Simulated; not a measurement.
**CH₆FNOSn: single points with varied inputs**

How do the results and run time of CH₆FNOSn respond when the settings are drawn wide?

Computed with an electronic-structure code, Gaussian basis. Level: the settings change from run to run.

### Step 1. The geometry

The geometry comes from an earlier relaxation with PBE0-D4 in a triple-zeta def2 set; it is a stationary point, not always the lowest conformer. Sn takes a core potential in def2 sets; no spin-orbit term is included.

SMILES `C[O][SnH]([NH2])[F]`, 11 atoms, charge 0, spin multiplicity 1.

Atoms are counted from 1 here; the program's logs count them from 0.

Bond lengths: C1–O2 1.409 Å, C1–H6 1.096 Å, C1–H7 1.093 Å, C1–H8 1.098 Å, O2–Sn3 1.951 Å, Sn3–N4 2.005 Å, Sn3–F5 1.921 Å, Sn3–H9 1.689 Å, N4–H10 1.012 Å, N4–H11 1.013 Å. Angles: O2–C1–H6 111.8°, O2–C1–H7 108.1°, O2–C1–H8 112.7°, H6–C1–H7 108.2°, H6–C1–H8 108.1°, H7–C1–H8 107.8°, C1–O2–Sn3 121.0°, O2–Sn3–N4 113.2°, O2–Sn3–F5 106.9°, O2–Sn3–H9 107.0°, N4–Sn3–F5 101.8°, N4–Sn3–H9 117.8°, F5–Sn3–H9 109.6°, Sn3–N4–H10 114.4°, Sn3–N4–H11 111.9°, H10–N4–H11 108.5°.

### Step 2. PBE0-DH/def2-mTZVP

in.yaml reads:

```yaml
crystal:
  periodic: [false, false, false]
  atoms:
    - {symbol: C, position_ang: [-1.083937, -0.668735, -1.272317]}
    - {symbol: O, position_ang: [-0.874122, -1.051141, 0.067397]}
    - {symbol: Sn, position_ang: [0.112888, 0.097237, 1.297405]}
    - {symbol: N, position_ang: [1.909667, 0.644898, 0.595708]}
    - {symbol: F, position_ang: [-0.815337, 1.778433, 1.357845]}
    - {symbol: H, position_ang: [-1.814692, 0.143843, -1.354519]}
    - {symbol: H, position_ang: [-1.472444, -1.534325, -1.815428]}
    - {symbol: H, position_ang: [-0.159285, -0.347544, -1.770665]}
    - {symbol: H, position_ang: [0.051850, -0.638438, 2.816000]}
    - {symbol: H, position_ang: [2.335771, -0.025042, -0.031465]}
    - {symbol: H, position_ang: [1.875042, 1.543614, 0.130639]}
basis:
  gaussian: {orbitals: def2-mTZVP}
hamiltonian: {xc: {name: PBE0-DH}}
```

Started as:

```bash
> dft run in.yaml --threads 4 --pin off --events-out ev --progress --plain --max-ram 10444MiB
```

Output:

```text
Functional definition: PBE0-DH
  name "PBE0-DH"
  cite "Brémond & Adamo, J. Chem. Phys. 135, 024106 (2011) doi:10.1063/1.3604569"
  cite "Perdew, Burke & Ernzerhof, Phys. Rev. Lett. 77, 3865 (1996) doi:10.1103/PhysRevLett.77.3865"
  parameter a = 1/2
  parameter c = 1/8
  exchange = (1 - a)*pbe_x + a*exact_x
  correlation = (1 - c)*pbe_c + c*(mp2_os + mp2_ss)
1338 factors; integrals over basis functions are off by at most 1.1e-3 eV
mean field evaluation 1: about -13199.8688 eV, gradient 7.2e1 eV
mean field evaluation 2: about -13199.9411 eV, gradient 7.2e1 eV
mean field evaluation 4: about -13209.0481 eV, gradient 6.5e0 eV
mean field evaluation 8: about -13209.1250 eV, gradient 8.1e-1 eV
mean field evaluation 16: about -13209.1262 eV, gradient 2.3e-4 eV
mean field -13209.12623500 eV, -485.4264356691 hartree, gradient 5.8e-6 eV, S^2 0.000000; 0 other end points of the search recorded, 0 dependent functions left out
8 core orbitals not correlated: weight in the atoms' cores, before any rotation towards them, 1.000 or more for the frozen orbitals, at most 0.000 for the correlated occupied ones
reference -13209.12626105 eV, -485.4264366261 hartree; 21, 21 occupied and 106, 106 virtual orbitals, 1338 factors
second order -29.04829045 eV of doubles, -0.00000000 eV of singles
Total energy: -13212.75729735 eV, -485.5598747491 hartree
```

Run time: 1.4 s. Hardware: 4 threads of Intel Xeon 6975P-C, shared host.

### Step 3. wB97M-V/x2c-TZVPPall

This run has coordinates scaled by 1.12, a point charge of 1.00 e beside it, high accuracy.

in.yaml reads:

```yaml
crystal:
  periodic: [false, false, false]
  atoms:
    - {symbol: C, position_ang: [-1.214010, -0.748983, -1.424995]}
    - {symbol: O, position_ang: [-0.979016, -1.177277, 0.075484]}
    - {symbol: Sn, position_ang: [0.126435, 0.108905, 1.453094]}
    - {symbol: N, position_ang: [2.138827, 0.722285, 0.667193]}
    - {symbol: F, position_ang: [-0.913178, 1.991845, 1.520786]}
    - {symbol: H, position_ang: [-2.032455, 0.161105, -1.517061]}
    - {symbol: H, position_ang: [-1.649137, -1.718444, -2.033279]}
    - {symbol: H, position_ang: [-0.178399, -0.389250, -1.983145]}
    - {symbol: H, position_ang: [0.058072, -0.715050, 3.153920]}
    - {symbol: H, position_ang: [2.616063, -0.028048, -0.035241]}
    - {symbol: H, position_ang: [2.100047, 1.728848, 0.146316]}
basis:
  gaussian: {orbitals: x2c-TZVPPall, point_charges: [{charge: 1.00, position_ang: [5.218, -0.254, 0.265]}]}
hamiltonian: {xc: {name: wB97M-V}}
accuracy: high
output: {forces: true}
```

The command is unchanged.

Output (excerpt; [...] marks lines left out):

```text
Functional definition: wB97M-V
  name "wB97M-V"
  cite "Mardirossian & Head-Gordon, J. Chem. Phys. 144, 214110 (2016) doi:10.1063/1.4952647"
  cite "Becke, J. Chem. Phys. 107, 8554 (1997) doi:10.1063/1.475007"
  cite "Vydrov & Van Voorhis, J. Chem. Phys. 133, 244103 (2010) doi:10.1063/1.3521275"
  # Of w^i u^j: cxij and so on, Table III.
[...]
  gx(w, u) = 1 - cx + cx01*u + cx10*w
  gss(w, u) = css00 + css04*u^4 + css10*w + css20*w^2 + css43*w^4*u^3
  gos(w, u) = cos00 + cos10*w + (cos20 + cos21*u)*w^2 + (cos60 + cos61*u)*w^6
[...]
      + integral(e_c_pw_mod_opposite_spin*gos(b97_w_opposite, b97_u_opposite)) + vv10(b, c)
4851 factors; integrals over basis functions are off by at most 1.5e-7 eV
571 factors; integrals over basis functions are off by at most 2.3e-9 eV
[...]
Atom 1 at    -0.979016    -1.177277     0.075484 Å, force     1.150648     2.502196    -1.325745 eV/Å
Atom 2 at     0.126435     0.108905     1.453094 Å, force    -1.785083     0.830530    -1.332900 eV/Å
Atom 3 at     2.138827     0.722285     0.667193 Å, force     0.370106     0.204028    -2.209909 eV/Å
Atom 4 at    -0.913178     1.991845     1.520786 Å, force     1.865670    -2.992948    -0.132539 eV/Å
Atom 5 at    -2.032455     0.161105    -1.517061 Å, force     2.207602    -2.443205     0.485858 eV/Å
Atom 6 at    -1.649137    -1.718444    -2.033279 Å, force     1.206472     2.448954     1.938073 eV/Å
Atom 7 at    -0.178399    -0.389250    -1.983145 Å, force    -2.629288    -0.979484     1.632689 eV/Å
Atom 8 at     0.058072    -0.715050     3.153920 Å, force     0.213974     0.970604    -1.947628 eV/Å
Atom 9 at     2.616063    -0.028048    -0.035241 Å, force    -2.218783     2.355838     1.702197 eV/Å
Atom 10 at     2.100047     1.728848     0.146316 Å, force    -0.121756    -3.395847     1.415660 eV/Å
Dipole moment:    -0.127965    -0.342819    -0.142591 e Å
```

Wall time 43 s (4 threads of Intel Xeon 6975P-C, shared host); peak memory 2.8 GiB.

Largest force 3.681 eV/Å, dipole 1.89 D.

### Step 4. wB97M-V/def2-mTZVP

in.yaml reads:

```yaml
crystal:
  periodic: [false, false, false]
  atoms:
    - {symbol: C, position_ang: [-1.083937, -0.668735, -1.272317]}
    - {symbol: O, position_ang: [-0.874122, -1.051141, 0.067397]}
    - {symbol: Sn, position_ang: [0.112888, 0.097237, 1.297405]}
    - {symbol: N, position_ang: [1.909667, 0.644898, 0.595708]}
    - {symbol: F, position_ang: [-0.815337, 1.778433, 1.357845]}
    - {symbol: H, position_ang: [-1.814692, 0.143843, -1.354519]}
    - {symbol: H, position_ang: [-1.472444, -1.534325, -1.815428]}
    - {symbol: H, position_ang: [-0.159285, -0.347544, -1.770665]}
    - {symbol: H, position_ang: [0.051850, -0.638438, 2.816000]}
    - {symbol: H, position_ang: [2.335771, -0.025042, -0.031465]}
    - {symbol: H, position_ang: [1.875042, 1.543614, 0.130639]}
basis:
  gaussian: {orbitals: def2-mTZVP}
hamiltonian: {xc: {name: wB97M-V}}
```

The command is unchanged.

Output (excerpt; [...] marks lines left out):

```text
Functional definition: wB97M-V
  name "wB97M-V"
  cite "Mardirossian & Head-Gordon, J. Chem. Phys. 144, 214110 (2016) doi:10.1063/1.4952647"
  cite "Becke, J. Chem. Phys. 107, 8554 (1997) doi:10.1063/1.475007"
  cite "Vydrov & Van Voorhis, J. Chem. Phys. 133, 244103 (2010) doi:10.1063/1.3521275"
  # Of w^i u^j: cxij and so on, Table III.
[...]
  gx(w, u) = 1 - cx + cx01*u + cx10*w
  gss(w, u) = css00 + css04*u^4 + css10*w + css20*w^2 + css43*w^4*u^3
  gos(w, u) = cos00 + cos10*w + (cos20 + cos21*u)*w^2 + (cos60 + cos61*u)*w^6
[...]
      + integral(e_c_pw_mod_opposite_spin*gos(b97_w_opposite, b97_u_opposite)) + vv10(b, c)
1272 factors; their error is unknown
369 factors; integrals over basis functions are off by at most 8.6e-6 eV
[...]
mean field -13219.82182444 eV, -485.8194913312 hartree, gradient 3.6e-5 eV, S^2 0.000000; 0 other end points of the search recorded, 0 dependent functions left out
reference -13219.82188826 eV, -485.8194936764 hartree; 29, 29 occupied and 106, 106 virtual orbitals, 1272 factors
Total energy: -13219.82188826 eV, -485.8194936764 hartree
```

Wall time 2.7 s (4 threads of Intel Xeon 6975P-C, shared host).

### Step 5. SVWN5/def2-SVPD

Changes to in.yaml since step 4:

```diff
@@ -15,3 +15,4 @@
 basis:
-  gaussian: {orbitals: def2-mTZVP}
-hamiltonian: {xc: {name: wB97M-V}}
+  gaussian: {orbitals: def2-SVPD}
+hamiltonian: {xc: {name: SVWN5}}
+output: {forces: true}
```

The command is unchanged.

Output (excerpt; [...] marks lines left out):

```text
Functional definition: SVWN5
  name "SVWN5"
  cite "Dirac, Proc. Camb. Phil. Soc. 26, 376 (1930) doi:10.1017/S0305004100016108"
  cite "Slater, Phys. Rev. 81, 385 (1951) doi:10.1103/PhysRev.81.385"
  cite "Vosko, Wilk & Nusair, Can. J. Phys. 58, 1200 (1980) doi:10.1139/p80-159"
[...]
1451 factors; their error is unknown
[...]
mean field -13152.21662122 eV, -483.3350459373 hartree, gradient 5.7e-5 eV, S^2 0.000000; 0 other end points of the search recorded, 0 dependent functions left out
[...]
reference -13152.21666866 eV, -483.3350476805 hartree; 29, 29 occupied and 137, 137 virtual orbitals, 1451 factors
Total energy: -13152.21666866 eV, -483.3350476805 hartree
Atom 0 at    -1.083937    -0.668735    -1.272317 Å, force     0.161915    -0.159633     0.775818 eV/Å
Atom 1 at    -0.874122    -1.051141     0.067397 Å, force    -0.355424    -0.322699    -0.545486 eV/Å
Atom 2 at     0.112888     0.097237     1.297405 Å, force     0.451007    -0.386814     0.364039 eV/Å
Atom 3 at     1.909667     0.644898     0.595708 Å, force    -0.083881    -0.041337     0.475784 eV/Å
Atom 4 at    -0.815337     1.778433     1.357845 Å, force    -0.340664     0.685274    -0.001817 eV/Å
Atom 5 at    -1.814692     0.143843    -1.354519 Å, force    -0.389865     0.426858    -0.042856 eV/Å
Atom 6 at    -1.472444    -1.534325    -1.815428 Å, force    -0.204160    -0.458192    -0.282005 eV/Å
Atom 7 at    -0.159285    -0.347544    -1.770665 Å, force     0.489248     0.169834    -0.254634 eV/Å
Atom 8 at     0.051850    -0.638438     2.816000 Å, force    -0.023010    -0.070399     0.130803 eV/Å
Atom 9 at     2.335771    -0.025042    -0.031465 Å, force     0.312997    -0.482981    -0.363542 eV/Å
Atom 10 at     1.875042     1.543614     0.130639 Å, force    -0.018164     0.640090    -0.256104 eV/Å
Dipole moment:     0.349209    -0.235594    -0.235183 e Å
```

Wall time 0.7 s (4 threads of Intel Xeon 6975P-C, shared host).

Largest force 0.808 eV/Å, dipole 2.32 D.

### Step 6. B97M-V/def2-mTZVP

Set apart from the defaults: atoms shaken by 0.15 Å.

in.yaml reads:

```yaml
crystal:
  periodic: [false, false, false]
  atoms:
    - {symbol: C, position_ang: [-1.052148, -0.752163, -1.323189]}
    - {symbol: O, position_ang: [-0.752417, -1.110426, -0.026198]}
    - {symbol: Sn, position_ang: [0.030253, -0.029558, 1.202489]}
    - {symbol: N, position_ang: [1.697971, 0.859150, 0.714948]}
    - {symbol: F, position_ang: [-0.869635, 1.890433, 1.310270]}
    - {symbol: H, position_ang: [-1.813792, 0.097034, -1.511191]}
    - {symbol: H, position_ang: [-1.605008, -1.421583, -1.782033]}
    - {symbol: H, position_ang: [0.069761, -0.349527, -1.851384]}
    - {symbol: H, position_ang: [-0.013503, -0.739024, 2.983139]}
    - {symbol: H, position_ang: [2.684606, -0.167546, 0.076921]}
    - {symbol: H, position_ang: [1.706042, 1.283844, 0.191240]}
basis:
  gaussian: {orbitals: def2-mTZVP}
hamiltonian: {xc: {name: B97M-V}}
```

Launched as before.

Output (excerpt; [...] marks lines left out):

```text
Functional definition: B97M-V
  name "B97M-V"
  cite "Mardirossian & Head-Gordon, J. Chem. Phys. 142, 074111 (2015) doi:10.1063/1.4907719"
  cite "Becke, J. Chem. Phys. 107, 8554 (1997) doi:10.1063/1.475007"
  cite "Vydrov & Van Voorhis, J. Chem. Phys. 133, 244103 (2010) doi:10.1063/1.3521275"
  # Of w^i u^j: cxij and so on, Table III.
[...]
  gx(w, u) = cx00 + cx01*u + cx02*u^2 + (cx10 + cx11*u)*w
  gss(w, u) = css00 + css02*u^2 + css10*w + (css32*w^3 + css42*w^4)*u^2
  gos(w, u) = cos00 + cos01*u + cos03*u^3 + cos10*w + cos32*w^3*u^2
[...]
      + integral(e_c_pw_mod_opposite_spin*gos(b97_w_opposite, b97_u_opposite)) + vv10(b, c)
1258 factors; their error is unknown
[...]
mean field -13211.54278176 eV, -485.5152421243 hartree, gradient 1.0e-5 eV, S^2 0.000000; 0 other end points of the search recorded, 0 dependent functions left out
reference -13211.54286143 eV, -485.5152450521 hartree; 29, 29 occupied and 106, 106 virtual orbitals, 1258 factors
Total energy: -13211.54286143 eV, -485.5152450521 hartree
```

It took 2.5 s on 4 threads of Intel Xeon 6975P-C, shared host.

(Part 1 of 2 ends here.)
